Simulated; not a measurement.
**BeRu3 (I4/mmm): convergence test of the plane-wave cutoff in Python**

How high a cutoff does BeRu3 (I4/mmm) need? The task is a convergence test of the plane-wave cutoff, for BeRu3 (I4/mmm).

Program: an electronic-structure code through its Python package. Level of theory: DFT PBE, plane waves, PAW. These are calculated values, not measurements.

### 1 The system

Symmetry: I4/mmm, No. 139, tetragonal system. The conventional cell has a = 3.612 Å, b = 3.612 Å, c = 7.907 Å, α = 90.00°, β = 90.00°, γ = 90.00°. Be (site symmetry 4/mmm) is surrounded by 12 Ru at 2.55 to 2.68 Å. Ru (site symmetry -4m2) has 8 Ru at 2.55 to 2.68 Å and 4 Be at 2.68 Å as nearest neighbours. Ru (site symmetry 4/mmm) has 4 Be at 2.55 Å and 8 Ru at 2.68 Å as nearest neighbours.

No structure file is read: the coordinates are typed or built in the script.

### 2 The code

run_ecut.py

```python
"""Cutoff test for BeRu3."""

from dataclasses import dataclass

import dft as az


@dataclass
class Settings:
    width_ev: float = 0.15
    mesh: tuple[int, ...] = (8, 8, 8)
    xc: str = "pbe"


cfg = Settings()


def main() -> None:
    lattice = az.Lattice.of(
        [-1.805761, 1.805761, 3.953395],
        [1.805761, -1.805761, 3.953395],
        [1.805761, 1.805761, -3.953395],
    )
    sites = [
        ("Be", [0.0, 0.0, 0.0]),
        ("Ru", [0.75, 0.25, 0.5]),
        ("Ru", [0.25, 0.75, 0.5]),
        ("Ru", [0.5, 0.5, 0.0]),
    ]
    crystal = az.Crystal(lattice=lattice)
    for symbol, position in sites:
        crystal = crystal.atom(symbol, position)

    base = (
        crystal.calculation()
        .occupations(az.OccupationsMethod.FERMI_DIRAC, width=cfg.width_ev)  # smearing steadies the SCF of a metal
        .kpoints(mesh=cfg.mesh)
        .functional(cfg.xc)
        .forces()
        .stress()
    )

    rows = []
    for value in [250, 350, 450, 550, 650, 750]:
        rep = base.basis(value).run(threads=1).report
        rows.append((value, rep["free_energy_ev"] / len(rep["lattice"]["sites"]), rep["n_iterations"], sum(rep["stress_gpa"][i][i] for i in range(3)) / 3, max(abs(f) for row in rep["forces_ev_ang"] for f in row), rep["n_pw"]))

    print(" cutoff (eV)   F/atom (eV)    iterations       P (GPa)  max component (eV/A)   plane waves")
    for row in rows:
        print(f"{str(row[0]):>12s}  {row[1]:12.5f}  {row[2]:12d}  {row[3]:12.3f}  {row[4]:20.4f}  {row[5]:12d}")

    # the last row is the reference
    for row in rows[:-1]:
        shift = 1000 * (row[1] - rows[-1][1])
        print(f"{row[0]}: {shift:+.2f} meV/atom" + ("  (within 5 meV)" if abs(shift) < 5 else ""))


if __name__ == "__main__":
    main()
```

### 3 The calls as engine input

The package turns the script's settings into the engine's input (first run):

```yaml
crystal:
  lattice:
    - [-1.805761, 1.805761, 3.953395]
    - [1.805761, -1.805761, 3.953395]
    - [1.805761, 1.805761, -3.953395]
  atoms:
    - { symbol: Be, position: [0.0, 0.0, 0.0] }
    - { symbol: Ru, position: [0.75, 0.25, 0.5] }
    - { symbol: Ru, position: [0.25, 0.75, 0.5] }
    - { symbol: Ru, position: [0.5, 0.5, 0.0] }
basis:
  ecutwfc: 250.0
kpoints:
  mp_grid:
    grid: [8, 8, 8]
hamiltonian:
  xc: pbe
scf:
  occupations:
    method: fermi_dirac
    width: 0.15
output:
  forces: true
  stress: true
```

### 4 Running it

On the command line:

```console
$ python run_ecut.py
```

What it wrote:

```text
DeckWarning: basis.ecutwfc = 250 eV is below the records' recommended 420 eV, and the density's cutoff is lower with it unless basis.ecutrho_ratio is high enough to keep the records' density cutoff: compare with a run at a higher cutoff
DeckWarning: basis.ecutwfc = 350 eV is below the records' recommended 420 eV, and the density's cutoff is lower with it unless basis.ecutrho_ratio is high enough to keep the records' density cutoff: compare with a run at a higher cutoff
 cutoff (eV)   F/atom (eV)    iterations       P (GPa)  max component (eV/A)   plane waves
         250   -4431.05143             7         5.237                0.0000           455
         350   -4432.13237             6        -1.460                0.0000           793
         450   -4432.14057             6        -1.428                0.0000          1097
         550   -4432.14184             6        -1.446                0.0000          1515
         650   -4432.14194             6        -1.448                0.0000          1961
         750   -4432.14200             6        -1.449                0.0000          2389
250: +1090.56 meV/atom
350: +9.63 meV/atom
450: +1.43 meV/atom  (within 5 meV)
550: +0.16 meV/atom  (within 5 meV)
650: +0.06 meV/atom  (within 5 meV)
```

(Warnings from the package without file and line.)

It took 34 s on 1 thread of Arm Neoverse V2, shared host; peak memory 0.54 GiB.

### 5 Inputs of later runs

The engine's inputs for some of the other runs:

Run 2, against run 1:

```diff
@@ -12 +12 @@
-  ecutwfc: 250.0
+  ecutwfc: 350.0
```

Run 4, against run 1:

```diff
@@ -12 +12 @@
-  ecutwfc: 250.0
+  ecutwfc: 550.0
```

Run 6, against run 1:

```diff
@@ -12 +12 @@
-  ecutwfc: 250.0
+  ecutwfc: 750.0
```

### 6 The engine's runs

One row for each of the 6 runs:

```csv
run,cutoff (eV),energy from run 6 (meV/atom),pressure (GPa),SCF cycles,CPU time (s)
1,250,1090.56,5.24,7,2.6
2,350,9.63,-1.46,6,3.3
3,450,1.43,-1.43,6,4.7
4,550,0.16,-1.45,6,5.9
5,650,0.06,-1.45,6,7.7
6,750,0.00,-1.45,6,8.8
```

Energies are free energies F = E - TS of the smeared occupations. 

### 7 Results

```
                              quantity           value
                         runs compared               6
       last run but one, from the last  +0.06 meV/atom
within 5 meV/atom of the last run from             450
```

**Reading.** Runs 1, 2: each has a cutoff under the recommended one, so what rests on them isn't a property of the system. From 450 eV on it stays within 5 meV an atom of the value at 750 eV; the first row (250 eV) is off by 1090.6 meV and the last but one by 0.06 meV. The energy falls steadily, as expected when plane waves are added. The pressure moves from 5.24 to -1.45 GPa (the program's stress holds a Pulay correction, so it settles early). The last run costs about 3.4 times the first. The mesh is modest for a metal, so energies can be off by several to tens of meV an atom and pressures by half a GPa or more; differences at equal mesh fare better. The smearing is wide enough that free energy and stress hold a thermal part of the electrons. Forces vanish by symmetry here and test nothing. Pressure is positive in compression. The structure comes from a database of computed cells and needn't be a stable or known phase. Shifts are counted from the last row, which is itself no proven limit.
